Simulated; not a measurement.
# Sr3Ti2O7: field gradients as cell or settings change, part 3 of 4

More tests of how the quadrupolar parameters of Sr3Ti2O7 respond to changes of cell, atoms or settings. The cell is a COD entry. Its positions were relaxed in an earlier run. Planned: z stretched by -2 %, ions relaxed; z stretched by -1 %, ions relaxed; z stretched by +1 %, ions relaxed; z stretched by +2 %, ions relaxed.

DFT, PBE, plane-wave PAW, default files, scalar-relativistic, frozen cores.

### Step 4. Z stretched by +1 %, ions relaxed

Contents of input.yaml:

```yaml
crystal:
  lattice:
    - [-1.9495, 1.9495, 10.302]
    - [1.9495, -1.9495, 10.302]
    - [1.9495, 1.9495, -10.302]
  atoms:
    - { symbol: Sr, position: [0.5, 0.5, 0.0] }
    - { symbol: Sr, position: [0.3152994525, 0.3152994525, 0.0] }
    - { symbol: Sr, position: [0.6847005475, 0.6847005475, 0.0] }
    - { symbol: Ti, position: [0.097849926, 0.097849926, 0.0] }
    - { symbol: Ti, position: [0.902150074, 0.902150074, 0.0] }
    - { symbol: O, position: [0.0, 0.0, 0.0] }
    - { symbol: O, position: [0.1941799059, 0.1941799059, 0.0] }
    - { symbol: O, position: [0.8058200941, 0.8058200941, 0.0] }
    - { symbol: O, position: [0.5963329827, 0.0963329827, 0.5] }
    - { symbol: O, position: [0.0963329827, 0.5963329827, 0.5] }
    - { symbol: O, position: [0.4036670173, 0.9036670173, 0.5] }
    - { symbol: O, position: [0.9036670173, 0.4036670173, 0.5] }
kpoints:
  mp_grid: { grid: [11, 11, 11] }
scf:
  occupations: { method: fermi_dirac, width: 0.02 }
hamiltonian:
  xc: pbe
  pseudopotentials: { kind: paw, frozen_core: stored }
output:
  forces: true
  stress: true
  populations: true
  efg: { quadrupole_moments_barn: { Sr: 0.305, Ti: 0.247, O: -0.02558 } }
  write_density: true
  write_potential: true
  elf: true
  volumetric_format: npy
relax:
  f_tol: 0.02
  max_steps: 60
```

On the command line:

```sh
dft run input.yaml --threads 4 --pin off --max-ram 8192MiB --backend cpu --events-out ev --progress --plain --runs-dir out
```

Log:

```text
Warning: output.stress: scf.convergence.dr2_threshold = 1e-7 eV (the SCF's general default) is looser than the 1.2e-9 eV advised for a printed stress (1e-10 eV for each atom of the cell: 12). What an SCF threshold leaves in a stress goes as its square root, and in the free energy as the threshold itself, and one threshold admits the most on a small cell: of the crystals measured, under no hybrid functional and no lock of the moments, on runs that ended without the residual-converged pass, on stresses that held no estimate of that error, the worst erred by over 100 MPa in a component at 1e-7 eV an atom and by under 5 at 1e-10. Every solve of this run answers to scf.convergence.dr2_threshold, and the tensor of one is reported: a single SCF on the reported geometry and on this run's grids (its basis.xc_grid and basis.ecutrho_ratio typed), with scf.convergence.dr2_threshold at 1.2e-9 eV or tighter, prints it and tightens no other solve. Else set scf.convergence.dr2_threshold to 1.2e-9 eV or tighter. The threshold is an SCF's pass mark: one that does not reach it within its budget of iterations ends unconverged, or closes short of it on a stop that the run arms, and scf.convergence.dr2_threshold's page says what that costs each kind of run
Warning: RAYON_NUM_THREADS=4 ignored (pool sized by the plan → 4); use --threads N
basis.fft_grid_basis auto: the FFT boxes are laid along the combinations [[1, -1, 0], [0, 1, 0], [1, 0, 1]] of the cell's own vectors, 5.514, 10.665 and 3.899 Å long. The dense box has 40×72×27 points. Along the cell's own vectors, as sized, it would have 72×72×72, 4.80 times as many. Of the 16 symmetry operations that the crystal satisfies within crystal.symmetry.tolerance (time reversal apart; of a slab, those that keep its plane) the dense box along the cell's own vectors carries 16, and the one as laid loses 14 of those. basis.fft_grid_basis: typed keeps the cell's own vectors: state it where this run's energies or levels are differenced outside the engine with another run's, or held beside a run that keeps those vectors. Those combinations have planes normal to reciprocal vector 3, as the cell's own vectors have. Each planar average written beside output.write_density, output.write_potential has a row for each plane of the box: 27. The volumetric files lie along those combinations, not along the cell's own vectors: a cube or XSF file states them, and fields.json those of NumPy files.
Sr: output.efg is read without spin–orbit coupling, which moves field gradients at and beside such atoms by some per cent and up to a factor of two; PAW files take it under magnetization.noncollinear and magnetization.spin_orbit
Engine: dft, x86_64-unknown-linux-gnu
Pseudopotentials: kind: paw
Pseudopotential: Sr, paw, valence charge 10, recommended cutoff 420 eV (normal), Sr.paw
Pseudopotential: Ti, paw, valence charge 12, recommended cutoff 420 eV (normal), Ti.paw
Pseudopotential: O, paw, valence charge 6, recommended cutoff 420 eV (normal), O.paw
Functional definition: PBE
  parameter kappa = 0.804
  parameter beta = 0.06672455060314922
  exchange = pbe_x(kappa = kappa, mu = beta*pi^2/3)
  correlation = pbe_c(beta = beta)
Crystal: 12 atoms, lattice volume = 156.613 Å³
Basis set: ecut = 420 eV, 3079 PW (Γ), FFT grids on a1−a2, a2, a1+a3, exchange–correlation on 80×144×54 points (8 copies of the dense FFT grid, shifted against one another)
Bands: 60, of which v1, the nominal top of the filled ones, is band 48 counted from 1 (47 counted from 0)
Symmetry: 16 space group operations
Space group: I4/mmm (ITA 139), of the structure as read, at distance tolerance 5.4e-5 Å
k-points: 126 of 1331
Non-local potential: Sr, projectors of the file, l = 0: 3, l = 1: 2, l = 2: 2
Non-local potential: Ti, projectors of the file, l = 0: 3, l = 1: 2, l = 2: 3, l = 3: 1
Non-local potential: O, projectors of the file, l = 0: 2, l = 1: 2, l = 2: 1
PAW form: soft (Blöchl's): semilocal exchange-correlation on the pseudo side does not see the compensation charge
PAW one-centre angular grid: Sr, 110 points (default); XC on 64 Gauss nodes
PAW one-centre angular grid: Ti, 590 points (default); XC on 64 Gauss nodes
PAW one-centre angular grid: O, 110 points (default); XC on 64 Gauss nodes
Initial density: superposition of atomic densities (neutral atoms: chi_scale 0, normalization atom), corrected by the library's trained network
Initial wavefunctions: pseudopotential atomic-orbital guess
Functional: x = pbe(κ = 0.804, μ = 0.2195149727645171), c = pbe(β = 0.06672455060314922)
SCF iter   1: F=—  HF=-19623.829072 eV  |F-HF|=—  |Δ(HF+E_count)|=         —  Δρ=1.80e-3  dr2=5.14e-3  ethr=1.77e-3  ⟨swp⟩=8.6  Hψ=36395  notcnv=0  defer=13
preconditioner: auto → Resta (q_TF=auto, 2.515 Å⁻¹)  ε∞=5.1  [insulator: Δε(μ)=1.950 eV  Ē_g=12.630 eV  σ=0.020 eV  W_gap=1.00  n_scr=44 (ndim 8)  ℏωp=25.5 eV  f_vac=0.015  D(μ)=0.00/eV (n_scr^D=0)  ε∞_Penn≈5.1]
SCF iter   2: F=—  HF=-19623.831217 eV  |F-HF|=—  |Δ(HF+E_count)|=   2.14e-3  Δρ=1.03e-3  dr2=1.15e-3  ethr=5.35e-6  ⟨swp⟩=3.0  Hψ=16366  notcnv=0  defer=727
SCF iter   3: F=—  HF=-19623.831311 eV  |F-HF|=—  |Δ(HF+E_count)|=   9.45e-5  Δρ=5.20e-4  dr2=1.52e-4  ethr=1.20e-6  ⟨swp⟩=2.0  Hψ=10329  notcnv=0  defer=727
SCF iter   4: F=—  HF=-19623.831484 eV  |F-HF|=—  |Δ(HF+E_count)|=   1.72e-4  Δρ=1.95e-4  dr2=3.78e-5  ethr=1.58e-7  ⟨swp⟩=2.0  Hψ=11410  notcnv=0  defer=727
iter 5 did not close the SCF: its close was put off for the readings that it lacked (scf_convergence_deferred on its scf_iter line)
SCF iter   5: F=-19623.831512 eV  HF=-19623.831512 eV  |F-HF|=5.51e-7  |Δ(HF+E_count)|=   2.81e-5  Δρ=5.10e-5  dr2=6.23e-6  ethr=3.94e-8  ⟨swp⟩=2.0  Hψ=10621  notcnv=0  defer=727
SCF iter   6: F=-19623.831514 eV  HF=-19623.831514 eV  |F-HF|=7.71e-7  |Δ(HF+E_count)|=   2.68e-6  Δρ=3.90e-5  dr2=2.66e-6  ethr=6.49e-9  ⟨swp⟩=8.8  Hψ=58416  notcnv=0
SCF 1 converged in 6 iterations: F = -19623.831514 eV  dr2 = 2.66e-6
relax step   1: F+E_penalty+E_count = -19623.83151371 eV  Δ(F+E_penalty+E_count) = +0.000e0 eV  max|allowed force component| = 1.584e-1 eV/Å  Δτ_max = 0.0000 Å  (6 SCF iters, dr2 threshold 1.00e-5 eV, accepted)
Initial density: handed on by an earlier stage of this run
Initial wavefunctions: those handed on with the density
iter 1 solved again at ethr=3.93e-6 eV; its pass at ethr=3.10e-3 eV (dr2=3.77e-3 eV) is discarded
SCF iter   1: F=—  HF=-19623.832465 eV  |F-HF|=—  |Δ(HF+E_count)|=         —  Δρ=1.35e-3  dr2=4.42e-3  ethr=3.93e-6  ⟨swp⟩=2.1  Hψ=21693  notcnv=0  defer=740
preconditioner: auto → Resta (q_TF=auto, 2.515 Å⁻¹)  ε∞=5.1  [insulator: Δε(μ)=2.001 eV  Ē_g=12.656 eV  σ=0.020 eV  W_gap=1.00  n_scr=44 (ndim 8)  ℏωp=25.5 eV  f_vac=0.015  D(μ)=0.00/eV (n_scr^D=0)  ε∞_Penn≈5.1]
SCF iter   2: F=—  HF=-19623.831626 eV  |F-HF|=—  |Δ(HF+E_count)|=   8.39e-4  Δρ=7.24e-4  dr2=8.16e-4  ethr=3.93e-6  ⟨swp⟩=2.1  Hψ=10340  notcnv=0  defer=740
SCF iter   3: F=—  HF=-19623.831618 eV  |F-HF|=—  |Δ(HF+E_count)|=   8.25e-6  Δρ=3.38e-4  dr2=2.53e-4  ethr=8.50e-7  ⟨swp⟩=2.0  Hψ=10960  notcnv=0  defer=740
SCF iter   4: F=—  HF=-19623.831569 eV  |F-HF|=—  |Δ(HF+E_count)|=   4.97e-5  Δρ=1.13e-4  dr2=1.93e-5  ethr=2.64e-7  ⟨swp⟩=2.0  Hψ=10492  notcnv=0  defer=740
SCF iter   5: F=—  HF=-19623.831568 eV  |F-HF|=—  |Δ(HF+E_count)|=   9.12e-7  Δρ=6.99e-5  dr2=6.44e-6  ethr=2.01e-8  ⟨swp⟩=2.0  Hψ=11482  notcnv=0  defer=740
SCF iter   6: F=-19623.831567 eV  HF=-19623.831567 eV  |F-HF|=9.50e-8  |Δ(HF+E_count)|=   7.24e-7  Δρ=1.62e-5  dr2=3.99e-7  ethr=1.63e-9  ⟨swp⟩=8.9  Hψ=56286  notcnv=0
SCF 2 converged in 6 iterations: F = -19623.831567 eV  dr2 = 3.99e-7
relax step   2: F+E_penalty+E_count = -19623.83156684 eV  Δ(F+E_penalty+E_count) = -5.313e-5 eV  max|allowed force component| = 1.350e-1 eV/Å  Δτ_max = 0.0131 Å  (6 SCF iters, dr2 threshold 1.57e-6 eV, accepted)
SCF iter   1: F=—  HF=-19623.833187 eV  |F-HF|=—  |Δ(HF+E_count)|=         —  Δρ=7.79e-4  dr2=1.88e-3  ethr=1.25e-5  ⟨swp⟩=3.1  Hψ=13866  notcnv=0  defer=732
preconditioner: auto → Resta (q_TF=auto, 2.515 Å⁻¹)  ε∞=5.1  [insulator: Δε(μ)=1.967 eV  Ē_g=12.650 eV  σ=0.020 eV  W_gap=1.00  n_scr=44 (ndim 8)  ℏωp=25.5 eV  f_vac=0.016  D(μ)=0.00/eV (n_scr^D=0)  ε∞_Penn≈5.1]
SCF iter   2: F=—  HF=-19623.832898 eV  |F-HF|=—  |Δ(HF+E_count)|=   2.89e-4  Δρ=4.34e-4  dr2=3.31e-4  ethr=1.96e-6  ⟨swp⟩=2.0  Hψ=10208  notcnv=0  defer=732
SCF iter   3: F=—  HF=-19623.833007 eV  |F-HF|=—  |Δ(HF+E_count)|=   1.08e-4  Δρ=1.93e-4  dr2=1.11e-4  ethr=3.45e-7  ⟨swp⟩=2.0  Hψ=10935  notcnv=0  defer=732
SCF iter   4: F=—  HF=-19623.832981 eV  |F-HF|=—  |Δ(HF+E_count)|=   2.60e-5  Δρ=6.71e-5  dr2=7.10e-6  ethr=1.15e-7  ⟨swp⟩=2.0  Hψ=10491  notcnv=0  defer=732
SCF iter   5: F=—  HF=-19623.832980 eV  |F-HF|=—  |Δ(HF+E_count)|=   6.46e-7  Δρ=4.14e-5  dr2=2.27e-6  ethr=1.19e-9  ⟨swp⟩=10.9  Hψ=57239  notcnv=0
SCF iter   6: F=-19623.832980 eV  HF=-19623.832980 eV  |F-HF|=3.68e-8  |Δ(HF+E_count)|=   3.22e-7  Δρ=9.26e-6  dr2=1.66e-7  ethr=1.19e-9  ⟨swp⟩=10.0  Hψ=53947  notcnv=0
SCF 3 converged in 6 iterations: F = -19623.832980 eV  dr2 = 1.66e-7
relax step   3: F+E_penalty+E_count = -19623.83297962 eV  Δ(F+E_penalty+E_count) = -1.413e-3 eV  max|allowed force component| = 4.215e-2 eV/Å  Δτ_max = 0.0083 Å  (6 SCF iters, dr2 threshold 1.14e-6 eV, accepted)
SCF iter   1: F=—  HF=-19623.833208 eV  |F-HF|=—  |Δ(HF+E_count)|=         —  Δρ=4.49e-4  dr2=8.81e-4  ethr=8.13e-6  ⟨swp⟩=2.1  Hψ=12640  notcnv=0  defer=734
preconditioner: auto → Resta (q_TF=auto, 2.515 Å⁻¹)  ε∞=5.1  [insulator: Δε(μ)=1.970 eV  Ē_g=12.655 eV  σ=0.020 eV  W_gap=1.00  n_scr=44 (ndim 8)  ℏωp=25.5 eV  f_vac=0.016  D(μ)=0.00/eV (n_scr^D=0)  ε∞_Penn≈5.1]
SCF iter   2: F=—  HF=-19623.833087 eV  |F-HF|=—  |Δ(HF+E_count)|=   1.21e-4  Δρ=2.52e-4  dr2=1.48e-4  ethr=9.17e-7  ⟨swp⟩=1.9  Hψ=9252  notcnv=0  defer=734
SCF iter   3: F=—  HF=-19623.833060 eV  |F-HF|=—  |Δ(HF+E_count)|=   2.75e-5  Δρ=1.36e-4  dr2=5.95e-5  ethr=1.54e-7  ⟨swp⟩=2.1  Hψ=10937  notcnv=0  defer=734
SCF iter   4: F=—  HF=-19623.833247 eV  |F-HF|=—  |Δ(HF+E_count)|=   1.87e-4  Δρ=4.39e-5  dr2=3.64e-6  ethr=6.20e-8  ⟨swp⟩=2.0  Hψ=10409  notcnv=0  defer=734
SCF iter   5: F=—  HF=-19623.833247 eV  |F-HF|=—  |Δ(HF+E_count)|=   3.48e-7  Δρ=2.87e-5  dr2=1.20e-6  ethr=3.79e-9  ⟨swp⟩=2.4  Hψ=12047  notcnv=0  defer=734
SCF iter   6: F=—  HF=-19623.833247 eV  |F-HF|=—  |Δ(HF+E_count)|=   1.41e-7  Δρ=9.18e-6  dr2=1.21e-7  ethr=1.25e-9  ⟨swp⟩=2.0  Hψ=10794  notcnv=0  defer=734
SCF iter   7: F=-19623.833247 eV  HF=-19623.833247 eV  |F-HF|=3.70e-9  |Δ(HF+E_count)|=   3.15e-8  Δρ=3.68e-6  dr2=2.12e-8  ethr=1.04e-10  ⟨swp⟩=9.0  Hψ=48393  notcnv=0
SCF 4 converged in 7 iterations: F = -19623.833247 eV  dr2 = 2.12e-8
relax step   4: F+E_penalty+E_count = -19623.83324665 eV  Δ(F+E_penalty+E_count) = -2.670e-4 eV  max|allowed force component| = 6.047e-3 eV/Å  Δτ_max = 0.0044 Å  (7 SCF iters, accepted)
NSCF: frozen V_eff on 126 k-points
the band table was solved once a step of the walk had ended and its energy, with any forces and stress, was formed, with the checks that follow a solve (36937 applications of the Hamiltonian). They found nothing against the state; the energy, forces and stress were not computed again (output.eigenvalues in the input reference)
SCF converged after 7 iterations
Free energy (F): -19623.833247 eV
Harris-Foulkes:  -19623.833247 eV  (|F-HF|=3.70e-9)
Internal energy: -19623.833247 eV  (E = F + TS)
E sigma→0 (E₀):  -19623.833247 eV
Fermi energy:    10.190079 eV
--- Per-component energies (eV) ---
  E_band       = -506.115594
  E_kinetic    = 2516.923402
  E_local      = -6470.949397  (includes V_loc(G=0)·N_el)
  E_nonlocal   = 945.983131
  E_hartree    = 2304.648913
  E_xc         = -1241.933284
  E_vxc        = -1403.146186  (∫ρ·V_xc dr)
  E_paw        = -11279.547539  (= ΣΔE_a)
  E_vpaw       = -704.240235  (= ΣTr[D̂ρ^β])
  E_aug_tail   = 0.017478  (compensation charges beyond the density's cutoff)
  E_ewald      = -6398.975951
  E_smearing   = -0.000000  (= −TS)
  E_closure    = -0.000000  (closes the sum)
  Σ components = -19623.833247   (vs F -19623.833247, Δ=0.00e0)
--- Forces (eV/Å), atoms counted from 1 ---
  atom   1  Sr    -0.00000000     0.00000000     0.00000000
  atom   2  Sr     0.00000000    -0.00000000    -0.00176720
  atom   3  Sr    -0.00000000    -0.00000000     0.00176720
  atom   4  Ti    -0.00000000     0.00000000     0.00604693
  atom   5  Ti    -0.00000000     0.00000000    -0.00604693
  atom   6  O     -0.00000000    -0.00000000     0.00000000
  atom   7  O     -0.00000000     0.00000000     0.00077636
  atom   8  O      0.00000000    -0.00000000    -0.00077636
  atom   9  O      0.00000000     0.00000000     0.00151400
  atom  10  O      0.00000000    -0.00000000     0.00151400
  atom  11  O     -0.00000000    -0.00000000    -0.00151400
  atom  12  O     -0.00000000    -0.00000000    -0.00151400
  max |Σ_I F_I| component: 1.73e-18 eV/Å
--- Stress (GPa, compression-positive) ---
        2.480775      -0.000000       0.000000
       -0.000000       2.480775      -0.000000
        0.000000       0.000000      -0.126485
  P = ⅓ Tr σ = 1.6117 GPa (16.117 kbar)
--- PAW observables at the nuclei: V_zz in 10²¹ V/m², potentials from the cell's mean, atoms counted from 1 ---
  atom   1  Sr V_zz =    +1.377119   η = 0.0000   by run symmetry: allowed   C_q = +10.1561 MHz
            electrostatic potential = -5511.870647 V   contact ρ = none
  atom   2  Sr V_zz =    -3.770234   η = 0.0000   by run symmetry: allowed   C_q = -27.8050 MHz
            electrostatic potential = -5511.966533 V   contact ρ = none
  atom   3  Sr V_zz =    -3.770234   η = 0.0000   by run symmetry: allowed   C_q = -27.8050 MHz
            electrostatic potential = -5511.966533 V   contact ρ = none
  atom   4  Ti V_zz =    +0.822644   η = 0.0000   by run symmetry: allowed   C_q = +4.9132 MHz
            electrostatic potential = -2528.586382 V   contact ρ = none
  atom   5  Ti V_zz =    +0.822644   η = 0.0000   by run symmetry: allowed   C_q = +4.9132 MHz
            electrostatic potential = -2528.586382 V   contact ρ = none
  atom   6  O  V_zz =    +1.868447   η = 0.0000   by run symmetry: allowed   C_q = -1.1557 MHz
            electrostatic potential = -626.325450 V   contact ρ = none
  atom   7  O  V_zz =    -0.268102   η = 0.0000   by run symmetry: allowed   C_q = +0.1658 MHz
            electrostatic potential = -626.304367 V   contact ρ = none
  atom   8  O  V_zz =    -0.268102   η = 0.0000   by run symmetry: allowed   C_q = +0.1658 MHz
            electrostatic potential = -626.304367 V   contact ρ = none
  atom   9  O  V_zz =    +1.231727   η = 0.2768   by run symmetry: allowed   C_q = -0.7618 MHz
            electrostatic potential = -626.012429 V   contact ρ = none
  atom  10  O  V_zz =    +1.231727   η = 0.2768   by run symmetry: allowed   C_q = -0.7618 MHz
            electrostatic potential = -626.012429 V   contact ρ = none
  atom  11  O  V_zz =    +1.231727   η = 0.2768   by run symmetry: allowed   C_q = -0.7618 MHz
            electrostatic potential = -626.012429 V   contact ρ = none
  atom  12  O  V_zz =    +1.231727   η = 0.2768   by run symmetry: allowed   C_q = -0.7618 MHz
            electrostatic potential = -626.012429 V   contact ρ = none
--- Band table (eV; the first three rows and the last of 126) ---
  k-point 0: bands = ["-47.0711", "-47.0707", "-23.4663", "-23.4251", "-23.4028", "-23.3602", "-23.3602", "-23.3592", "-23.3592", "-23.2440", "-23.2385", "-8.4044", "-8.2138", "-7.2516", "-7.2357", "-6.9830", "-6.5442", "-6.5429", "-5.4504", "-5.4504", "-5.3803", "-5.3803", "-5.3206", "-5.3206", "-5.2709", "-4.9560", "-4.8488", "5.9205", "6.4271", "6.4271", "6.4508", "6.4508", "6.6677", "6.7396", "7.3629", "7.3914", "7.6138", "7.6138", "7.7118", "7.8986", "7.8986", "8.2462", "8.2462", "8.6037", "8.6037", "8.9321", "8.9321", "8.9478", "11.1744", "11.2417", "11.6592", "11.6592", "12.6321", "12.6321", "13.6459", "13.6485", "13.7472", "14.0732", "14.3785", "14.9625"]
  k-point 1: bands = ["-47.0709", "-47.0705", "-23.4564", "-23.4426", "-23.4126", "-23.3658", "-23.3648", "-23.3510", "-23.3437", "-23.2461", "-23.2442", "-8.3297", "-8.1589", "-7.2556", "-7.2265", "-7.0336", "-6.6279", "-6.6228", "-5.4537", "-5.3784", "-5.3704", "-5.3299", "-5.2828", "-5.2647", "-5.2615", "-4.9272", "-4.8439", "5.8972", "6.1628", "6.2880", "6.4134", "6.4211", "6.5556", "6.6480", "6.9585", "7.0987", "7.3705", "7.7161", "7.8110", "8.0434", "8.0731", "8.0811", "8.2228", "8.2470", "8.4816", "8.6117", "8.7559", "8.9524", "11.5144", "11.5681", "11.7417", "11.7848", "12.6352", "12.6637", "13.9473", "14.0287", "14.0480", "14.3396", "14.6569", "15.2338"]
  k-point 2: bands = ["-47.0703", "-47.0699", "-23.4654", "-23.4297", "-23.4289", "-23.3809", "-23.3799", "-23.3371", "-23.3239", "-23.2592", "-23.2535", "-8.1225", "-8.0142", "-7.2654", "-7.2025", "-7.0890", "-6.7604", "-6.7254", "-5.4603", "-5.4168", "-5.3273", "-5.2812", "-5.2784", "-5.2296", "-5.1035", "-4.8648", "-4.7946", "5.6780", "5.7688", "6.0365", "6.1394", "6.1985", "6.2586", "6.4441", "6.5429", "6.8411", "6.9590", "7.0634", "7.2348", "7.8737", "8.0650", "8.0789", "8.1956", "8.3504", "8.3896", "8.4768", "8.6192", "8.8614", "12.0540", "12.1270", "12.1562", "12.2233", "12.7213", "12.7965", "14.3159", "14.8457", "14.9893", "15.0411", "15.2165", "15.7850"]
  k-point 125: bands = ["-47.0710", "-47.0706", "-23.4534", "-23.4453", "-23.4092", "-23.3606", "-23.3600", "-23.3590", "-23.3471", "-23.2487", "-23.2383", "-8.3323", "-8.2395", "-7.2535", "-7.2329", "-6.8735", "-6.7663", "-6.5234", "-5.4500", "-5.4153", "-5.4006", "-5.3600", "-5.3297", "-5.3130", "-5.2243", "-4.9069", "-4.8336", "5.7930", "6.2566", "6.3450", "6.4082", "6.4629", "6.4848", "6.8495", "7.1372", "7.5074", "7.5833", "7.7379", "7.9529", "7.9895", "7.9917", "8.1177", "8.1319", "8.2767", "8.4993", "8.6786", "8.6923", "8.8567", "11.3643", "11.4164", "11.8636", "11.9226", "12.4734", "12.4782", "13.7897", "13.8394", "14.0142", "14.3482", "14.3817", "15.2391"]
--- Relaxed structure (4 steps of the walk, 4 accepted, 0 SCFs on fresh bases) ---
  F+E_penalty+E_count = -19623.83324665 eV   max|allowed force component| = 6.047e-3 eV/Å
  atoms:
    - { symbol: Sr, position: [0.5, 0.5, 6.585210402112288e-35] }
    - { symbol: Sr, position: [0.3152751135441507, 0.3152751135441507, 9.323412791748297e-34] }
    - { symbol: Sr, position: [0.6847248864558494, 0.6847248864558494, 9.354284969620626e-34] }
    - { symbol: Ti, position: [0.09765703198368972, 0.09765703198368972, -7.910980505478143e-34] }
    - { symbol: Ti, position: [0.9023429680163102, 0.9023429680163102, -7.949570727818551e-34] }
    - { symbol: O, position: [-3.8369446908564993e-22, -3.8369446908563384e-22, -4.553495493112188e-35] }
    - { symbol: O, position: [0.19363333350828085, 0.19363333350828085, 5.155668778984179e-34] }
    - { symbol: O, position: [0.8063666664917191, 0.8063666664917191, 4.692586110899277e-34] }
    - { symbol: O, position: [0.5962945954316728, 0.09629459543167287, 0.49999999999999994] }
    - { symbol: O, position: [0.09629459543167287, 0.5962945954316728, 0.49999999999999994] }
    - { symbol: O, position: [0.40370540456832704, 0.903705404568327, 0.49999999999999994] }
    - { symbol: O, position: [0.903705404568327, 0.40370540456832704, 0.49999999999999994] }
--- Löwdin populations: 12 sites ---
  site symbol       q [e]
     0     Sr      8.2703
     1     Sr      8.2952
     2     Sr      8.2952
     3     Ti     10.8119
     4     Ti     10.8119
     5      O      6.9211
     6      O      7.0759
     7      O      7.0759
     8      O      6.8792
     9      O      6.8792
    10      O      6.8792
    11      O      6.8792
  spilling = 0.009642 (of n_electrons = 96.000000)
```

It took 74 s on 4 threads of Intel Xeon Platinum 8259CL at 2.50GHz (Skylake/Cascade Lake), shared host; peak memory 1.4 GiB.

Step by step:

```csv
step,energy change (eV),largest force component (eV/Å)
1,0.0000,0.158
2,-0.0001,0.135
3,-0.0015,0.042
4,-0.0017,0.006
```

Atom 7 and its like (O) moved farthest, 0.011 Å; the mean move was 0.003 Å.

The run ends with gap on the mesh 1.98 eV, largest force 0.006 eV/Å, pressure 1.6 GPa.

Beside the values of step 2 (V_zz in 10²¹ V/m²):

```csv
site,atoms,"V_zz, step 2","V_zz, step 4","η, step 2","η, step 4"
Sr1,1,1.18,1.38,0.00,0.00
Sr2,"2, 3",-5.88,-3.77,0.00,0.00
Ti,"4, 5",-1.52,0.82,0.00,0.00
O6,6,1.06,1.87,0.00,0.00
O7,"7, 8",-1.21,-0.27,0.00,0.00
O9,"9, 10, 11, …",1.40,1.23,0.89,0.28
```

The sizes of the gradients above 0.15 moved by 41 % in the median, 78 % at the site that moves most (small gradients counted from 0.15; O7, -1.21 to -0.27), with a change of sign at Ti. With rigid cores the core electrons don't respond to the crystal's field.

[end of part 3 of 4]
